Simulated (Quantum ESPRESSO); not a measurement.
**CuI under changes of volume**

One of the cells (28.515 Å³/atom); the others are scaled copies at fixed shape and fractional positions:

```
CELL_PARAMETERS angstrom
4.31000 0.00000 0.00000
-2.15500 3.73257 0.00000
0.00000 0.00000 7.09000
ATOMIC_POSITIONS crystal
I 0.66667 0.33333 0.88500
I 0.33333 0.66667 0.38500
Cu 0.66667 0.33333 0.50000
Cu 0.33333 0.66667 0.00000
```

Measurements of this composition are mostly on another form, of space group No. 216.

- Program: Quantum ESPRESSO 7.5
- Functional: PBE
- Potentials or basis: SSSP 1.3 efficiency PBE
- Cutoff: 748 eV
- Density cutoff: 5987 eV
- k mesh: 7 × 7 × 4
- Occupations: fermi-dirac, width 0.05 eV
- Spin: no spin polarisation

| volume (Å³/atom) | energy over the lowest point (meV/atom) | pressure (GPa) | gap on the mesh (eV) | largest force (eV/Å) |
| --- | --- | --- | --- | --- |
| 26.804 | 11.96 | 2.5 | 1.26 | 0.241 |
| 27.374 | 4.63 | 1.4 | 1.20 | 0.213 |
| 27.945 | 0.79 | 0.5 | 1.14 | 0.186 |
| 28.515 | 0.00 | -0.3 | 1.08 | 0.162 |
| 29.085 | 1.95 | -1.0 | 1.03 | 0.139 |
| 29.655 | 6.26 | -1.6 | 0.99 | 0.119 |
| 30.226 | ? | ? | ? | ? |

What does the run at 30.226 Å³/atom give?

Energy over the lowest point 12.69 meV/atom; pressure -2.2 GPa; gap on the mesh 0.94 eV; largest force 0.100 eV/Å.

Worked out: A Birch-Murnaghan fit of order 3 (a polynomial in V^(-2/3)) to the other rows has its minimum at 28.38 Å³/atom with B0 = V·E''(V) = 39 GPa and B' = 5.3 at fixed shape and positions, which overstates the stiffness. It gives 12.69 meV/atom at 30.226 Å³/atom, against the run's 12.69, and -dE/dV = -2.1 GPa, against -2.2. 

Energies are extrapolated to zero smearing.

Caveats: spin-orbit coupling is left out, which moves the levels of the heavy elements.

Timing: 7 timed runs behind this (PBE single point; inputs of 4 atoms) took 1.8 to 2.2 min of wall time each (median 2 min), on one thread of Arm Neoverse N1. Launch command: `OMP_NUM_THREADS=1 pw.x -in pw.in > pw.out`. The hosts were shared with other jobs.
